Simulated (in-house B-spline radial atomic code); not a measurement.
# No⁹¹⁺: RPA and G0W0 on different mean-field starts

Question: which mean-field start gives which removal energy for No⁹¹⁺, before and after G0W0?

Method: RPA, second order, AC-SOSEX and G0W0 (contour deformation) on a scalar-relativistic mean field, all electrons; no spin-orbit coupling, Breit or QED terms, no two-electron picture change. Code: an in-house B-spline radial atomic code, version 1.

## (1) The atom as given

| Item | Value |
| --- | --- |
| element | nobelium (Z = 102) |
| charge | +91 |
| electrons | 11 |
| configuration | [Ne] 3s1 |
| next ion, run as well | [He] 2s2 2p6 |
| Hamiltonian | scalar-relativistic (spin-free one-electron X2C), finite nucleus |
| starts | Hartree-Fock, PBE, SCAN, r2SCAN, BLYP |

The outer shells:

No91+
```
[Ne] core
3s [↑ ]
```

## (2) Hartree-Fock start

Settings, as recorded:

```ini
Z = 102
electrons = 11.0
configuration = [Ne] 3s1
hamiltonian = x2c
method = hf
lmax = 9
rms_radius = 5.8989240695087215
spin_polarised = True
box_radius = 1.35
intervals = 58
```

Launch:

```bash
> python run_gw.py task.json out
```

One command runs all members of the session, one after another, from task.json.

From the run's result record (rounded, not every field):

```text
{
  "status": "converged",
  "energies [hartree]": {
    "mean_field": -23728.73323,
    "exx_total": -23728.73323,
    "exchange": -235.1544194,
    "rpa": -1.0418917,
    "rpa_summed": -1.0363977,
    "direct_second_order": -1.0538754,
    "second_order_exchange": 0.4060177,
    "sosex": 0.40236801
  },
  "rpa_by_multipole [hartree]": [-0.349979, -0.421622, -0.137559, -0.0727431, -0.027263, -0.0128171, -0.00690117, -0.00405993, -0.00253827, -0.000784716, -0.000131484],
  "polarisability [bohr^3: independent particles, RPA]": [0.000153303, 0.000145212],
  "gap [hartree]": 65.32381,
  "levels [hartree]": [
    {"name": "3s up", "occ": 1, "e": -583.1517, "sx": -11.27888, "vxc": -11.27888, "sc": -0.108041, "z": 0.9994385, "qp": -583.26, "tail": -0.0003379019},
    {"name": "2p down", "occ": 1, "e": -1222.359, "sx": -29.29434, "vxc": -29.29434, "sc": 0.1112757, "z": 0.9995593, "qp": -1222.249, "tail": -0.001239493},
    {"name": "2p up", "occ": 1, "e": -1222.731, "sx": -29.66606, "vxc": -29.66606, "sc": 0.1348647, "z": 0.9973943, "qp": -1222.598, "tail": -0.001236722},
    {"name": "2s down", "occ": 1, "e": -1431.832, "sx": -35.93256, "vxc": -35.93256, "sc": 0.2242488, "z": 0.9990897, "qp": -1431.609, "tail": -0.001097875},
    {"name": "3s down", "occ": 0, "e": -575.4307, "sx": -3.533608, "vxc": -3.533608, "sc": -0.1373017, "z": 0.9993943, "qp": -575.5683, "tail": -0.000336541}
  ],
  "ion_energies [hartree]": {
    "mean_field": -23145.58887,
    "exx_total": -23145.58887,
    "exchange": -227.8575393,
    "rpa": -0.95764493,
    "rpa_summed": -0.95242958,
    "direct_second_order": -0.96741746,
    "second_order_exchange": 0.35824883,
    "sosex": 0.35571548
  }
}
```

Run time: 2.8 s. Hardware: 1 thread, shared host.

In the record, exx_total is the Hartree-Fock functional on the start's orbitals, rpa_summed the RPA energy up to lmax and rpa the same with the tail beyond it, gap the smallest same-spin excitation energy of the start. For a level, e is the start's value, sx and sc the exchange and correlation self-energies, vxc the start's own term, z the quasi-particle weight, and qp = e + sx − vxc + sc + tail. Deeper levels of weight under 0.85 meet poles of the self-energy and are not shown.

Highest level 3s↑: -15868.37 eV in the start, -15871.31 eV after G0W0, weight 1.00.

The largest part of the RPA energy comes from multipole 1 (41 % of the sum).

## (3) PBE start

The settings differ from step 2 so:

```diff
@@ -4,3 +4,3 @@
 hamiltonian = x2c
-method = hf
+method = pbe,pbe
 lmax = 9
```

Results of the run:

```text
{
  "status": "converged",
  "energies [hartree]": {
    "mean_field": -23734.47888,
    "exx_total": -23728.70046,
    "exchange": -235.1632461,
    "rpa": -1.0567273,
    "rpa_summed": -1.0512274,
    "direct_second_order": -1.069289,
    "second_order_exchange": 0.41338477,
    "sosex": 0.40946655
  },
  "rpa_by_multipole [hartree]": [-0.355414, -0.428803, -0.139053, -0.0732793, -0.0273832, -0.0128549, -0.00691566, -0.00406627, -0.00254134, -0.000785578, -0.000131571],
  "polarisability [bohr^3: independent particles, RPA]": [0.00016738, 0.000157771],
  "gap [hartree]": 59.22717,
  "levels [hartree]": [
    {"name": "3s up", "occ": 1, "e": -580.4272, "sx": -11.33465, "vxc": -8.607463, "sc": -0.1132049, "z": 0.9993618, "qp": -583.2679, "tail": -0.0003399429},
    {"name": "2p down", "occ": 1, "e": -1212.902, "sx": -29.29173, "vxc": -19.83171, "sc": 0.1191367, "z": 0.9995244, "qp": -1222.244, "tail": -0.001241643},
    {"name": "2p up", "occ": 1, "e": -1213.2, "sx": -29.66104, "vxc": -20.12713, "sc": 0.1093924, "z": 0.9974177, "qp": -1222.626, "tail": -0.001238882},
    {"name": "2s down", "occ": 1, "e": -1419.251, "sx": -35.93539, "vxc": -23.36271, "sc": 0.241958, "z": 0.9990515, "qp": -1431.583, "tail": -0.001099148},
    {"name": "3s down", "occ": 0, "e": -579.1243, "sx": -3.603563, "vxc": -7.313129, "sc": -0.1449566, "z": 0.9993015, "qp": -575.56, "tail": -0.0003404778}
  ],
  "ion_energies [hartree]": {
    "mean_field": -23150.76403,
    "exx_total": -23145.55757,
    "exchange": -227.8611666,
    "rpa": -0.96829674,
    "rpa_summed": -0.9630767,
    "direct_second_order": -0.97837348,
    "second_order_exchange": 0.36196365,
    "sosex": 0.35935601
  }
}
```

It took 2.8 s on 1 thread, shared host.

Highest level 3s↑: -15794.23 eV in the start, -15871.53 eV after G0W0, weight 1.00.

## (4) SCAN start

The settings differ from step 3 so:

```diff
@@ -4,3 +4,3 @@
 hamiltonian = x2c
-method = pbe,pbe
+method = scan,scan
 lmax = 9
```

Results of the run:

```text
{
  "status": "converged",
  "energies [hartree]": {
    "mean_field": -23733.77668,
    "exx_total": -23728.71617,
    "exchange": -235.1703386,
    "rpa": -1.054057,
    "rpa_summed": -1.0485751,
    "direct_second_order": -1.0665388,
    "second_order_exchange": 0.41225268,
    "sosex": 0.40836302
  },
  "rpa_by_multipole [hartree]": [-0.354328, -0.427891, -0.13871, -0.0731122, -0.0273155, -0.0128209, -0.00689623, -0.00405414, -0.00253329, -0.000782991, -0.000131136],
  "polarisability [bohr^3: independent particles, RPA]": [0.000166518, 0.000157005],
  "gap [hartree]": 59.58041,
  "levels [hartree]": [
    {"name": "3s up", "occ": 1, "e": -580.4952, "sx": -11.31959, "vxc": -8.662482, "sc": -0.1127058, "z": 0.9993685, "qp": -583.2653, "tail": -0.0003379342},
    {"name": "2p down", "occ": 1, "e": -1214.127, "sx": -29.29818, "vxc": -21.0701, "sc": 0.1177658, "z": 0.9995313, "qp": -1222.239, "tail": -0.001237599},
    {"name": "2p up", "occ": 1, "e": -1214.451, "sx": -29.66672, "vxc": -21.39101, "sc": 0.0955736, "z": 0.9932389, "qp": -1222.632, "tail": -0.001229739},
    {"name": "2s down", "occ": 1, "e": -1421.265, "sx": -35.94339, "vxc": -25.38788, "sc": 0.2389067, "z": 0.9990722, "qp": -1431.583, "tail": -0.001095426},
    {"name": "3s down", "occ": 0, "e": -576.9817, "sx": -3.594764, "vxc": -5.160502, "sc": -0.1427964, "z": 0.9993285, "qp": -575.5591, "tail": -0.0003384032}
  ],
  "ion_energies [hartree]": {
    "mean_field": -23150.59531,
    "exx_total": -23145.57285,
    "exchange": -227.8744928,
    "rpa": -0.96603552,
    "rpa_summed": -0.96083209,
    "direct_second_order": -0.97605484,
    "second_order_exchange": 0.36110713,
    "sosex": 0.35851429
  }
}
```

It took 2.5 s on 1 thread, shared host.

G0W0 moves 3s↑ down by 75.4 eV, to -15871.46 eV.

## (5) R2SCAN start

The settings differ from step 4 so:

```diff
@@ -4,3 +4,3 @@
 hamiltonian = x2c
-method = scan,scan
+method = r2scan
 lmax = 9
```

Results of the run:

```text
{
  "status": "converged",
  "energies [hartree]": {
    "mean_field": -23733.16102,
    "exx_total": -23728.71747,
    "exchange": -235.1663033,
    "rpa": -1.0541082,
    "rpa_summed": -1.0486254,
    "direct_second_order": -1.0665919,
    "second_order_exchange": 0.41227198,
    "sosex": 0.40838202
  },
  "rpa_by_multipole [hartree]": [-0.354337, -0.427908, -0.138718, -0.0731208, -0.027319, -0.0128227, -0.0068972, -0.00405473, -0.00253368, -0.000783093, -0.000131167],
  "polarisability [bohr^3: independent particles, RPA]": [0.000166553, 0.000157039],
  "gap [hartree]": 59.58108,
  "levels [hartree]": [
    {"name": "3s up", "occ": 1, "e": -580.4463, "sx": -11.31858, "vxc": -8.612096, "sc": -0.1126653, "z": 0.999369, "qp": -583.2658, "tail": -0.0003379025},
    {"name": "2p down", "occ": 1, "e": -1214.056, "sx": -29.29656, "vxc": -20.99401, "sc": 0.1178029, "z": 0.9995311, "qp": -1222.242, "tail": -0.001237835},
    {"name": "2p up", "occ": 1, "e": -1214.365, "sx": -29.66532, "vxc": -21.30015, "sc": 0.09611503, "z": 0.9934355, "qp": -1222.635, "tail": -0.001230232},
    {"name": "2s down", "occ": 1, "e": -1421.151, "sx": -35.94317, "vxc": -25.27012, "sc": 0.2390929, "z": 0.9990704, "qp": -1431.586, "tail": -0.001095693},
    {"name": "3s down", "occ": 0, "e": -576.9337, "sx": -3.598581, "vxc": -5.117189, "sc": -0.1428025, "z": 0.9993292, "qp": -575.5583, "tail": -0.000338577}
  ],
  "ion_energies [hartree]": {
    "mean_field": -23150.03137,
    "exx_total": -23145.57424,
    "exchange": -227.8703196,
    "rpa": -0.96610523,
    "rpa_summed": -0.96090091,
    "direct_second_order": -0.97612728,
    "second_order_exchange": 0.36113813,
    "sosex": 0.35854455
  }
}
```

Run time: 2.5 s. Hardware: 1 thread, shared host.

G0W0 moves 3s↑ down by 76.7 eV, to -15871.47 eV.

## (6) BLYP start

The settings differ from step 5 so:

```diff
@@ -4,3 +4,3 @@
 hamiltonian = x2c
-method = r2scan
+method = b88,lyp
 lmax = 9
```

Results of the run:

```text
{
  "status": "converged",
  "energies [hartree]": {
    "mean_field": -23736.08406,
    "exx_total": -23728.69942,
    "exchange": -235.1736621,
    "rpa": -1.0567784,
    "rpa_summed": -1.0512784,
    "direct_second_order": -1.0693412,
    "second_order_exchange": 0.41340786,
    "sosex": 0.40948908
  },
  "rpa_by_multipole [hartree]": [-0.355446, -0.428818, -0.139056, -0.0732796, -0.0273834, -0.012855, -0.00691576, -0.00406634, -0.00254138, -0.000785593, -0.000131572],
  "polarisability [bohr^3: independent particles, RPA]": [0.000167318, 0.00015771],
  "gap [hartree]": 59.22936,
  "levels [hartree]": [
    {"name": "3s up", "occ": 1, "e": -580.5049, "sx": -11.3363, "vxc": -8.687825, "sc": -0.1132811, "z": 0.9993611, "qp": -583.267, "tail": -0.0003399796},
    {"name": "2p down", "occ": 1, "e": -1212.989, "sx": -29.29377, "vxc": -19.92529, "sc": 0.1190606, "z": 0.9995248, "qp": -1222.24, "tail": -0.001241676},
    {"name": "2p up", "occ": 1, "e": -1213.274, "sx": -29.66241, "vxc": -20.20731, "sc": 0.108827, "z": 0.9972932, "qp": -1222.622, "tail": -0.001238734},
    {"name": "2s down", "occ": 1, "e": -1419.331, "sx": -35.93652, "vxc": -23.44875, "sc": 0.2417571, "z": 0.9990529, "qp": -1431.578, "tail": -0.001099155},
    {"name": "3s down", "occ": 0, "e": -579.0556, "sx": -3.597809, "vxc": -7.237133, "sc": -0.1447524, "z": 0.9993025, "qp": -575.5614, "tail": -0.0003400001}
  ],
  "ion_energies [hartree]": {
    "mean_field": -23152.37641,
    "exx_total": -23145.55679,
    "exchange": -227.8724954,
    "rpa": -0.9683286,
    "rpa_summed": -0.96310837,
    "direct_second_order": -0.97840526,
    "second_order_exchange": 0.36197276,
    "sosex": 0.3593652
  }
}
```

Wall time 2.7 s (1 thread, shared host).

The 3s↑ level moves from -15796.34 to -15871.50 eV (weight 1.00).

## (7) The members side by side

| start | level | mean field (eV) | G0W0 (eV) | weight | RPA (hartree) | RPA+SOSEX (hartree) | α RPA (bohr³) | time | miss (eV) |
| --- | --- | --- | --- | --- | --- | --- | --- | --- | --- |
| Hartree-Fock | 3s↑ | -15868.37 | -15871.31 | 0.999 | -1.04189 | -0.63952 | 0.0001452 | 2.8 s | +71.3 |
| PBE | 3s↑ | -15794.23 | -15871.53 | 0.999 | -1.05673 | -0.64726 | 0.0001578 | 2.8 s | +71.5 |
| SCAN | 3s↑ | -15796.08 | -15871.46 | 0.999 | -1.05406 | -0.64569 | 0.0001570 | 2.5 s | +71.5 |
| r2SCAN | 3s↑ | -15794.75 | -15871.47 | 0.999 | -1.05411 | -0.64573 | 0.0001570 | 2.5 s | +71.5 |
| BLYP | 3s↑ | -15796.34 | -15871.50 | 0.999 | -1.05678 | -0.64729 | 0.0001577 | 2.7 s | +71.5 |

The miss is the G0W0 removal energy (the level with its sign changed) less the tabulated theoretical ionisation energy, 15800 ± 300 eV. Times are single runs on a shared host.

Energy to remove one electron as a difference of total energies (eV), each species on its own start:

| start | mean field | HF functional | RPA | RPA+SOSEX | second order |
| --- | --- | --- | --- | --- | --- |
| Hartree-Fock | 15868.2 | 15868.2 | 15870.5 | 15869.2 | 15869.2 |
| PBE | 15883.7 | 15868.1 | 15870.5 | 15869.2 | 15869.2 |
| SCAN | 15869.2 | 15868.1 | 15870.5 | 15869.2 | 15869.2 |
| r2SCAN | 15867.8 | 15868.1 | 15870.5 | 15869.2 | 15869.2 |
| BLYP | 15883.5 | 15868.1 | 15870.5 | 15869.2 | 15869.2 |

## (8) Results

| quantity | value |
| --- | --- |
| highest level, mean field (range over the runs) | -15868.37 to -15794.23 eV |
| highest level, G0W0 (range over the runs) | -15871.53 to -15871.31 eV |
| RPA correlation energy | -1.057 to -1.042 hartree |
| RPA+SOSEX | -0.6473 to -0.6395 hartree |
| tabulated theoretical ionisation energy (3s shell) | 15800 ± 300 eV (NIST Atomic Spectra Database, ionization energies) |
| G0W0 removal energy less that value | +71.3 to +71.5 eV |

The starts spread the highest level over 74.1 eV; after G0W0 0.21 eV remain, 0.29 % of that. On the semilocal starts the correction is downwards, 75 to 77 eV, since their self-interaction lifts occupied levels. The RPA energy is largest in size on BLYP and smallest on Hartree-Fock, 1.4 % apart. All G0W0 removal energies agree with the tabulated theoretical ionisation energy, 15800 ± 300 eV, within its uncertainty. Read as a removal energy, the bare PBE level is off by -5.77 eV (-0.037 %). As differences of total energies the mean miss over the starts is 74 eV for mean field, 71 eV for RPA, 69 eV for RPA+SOSEX. The reference's uncertainty exceeds these differences.
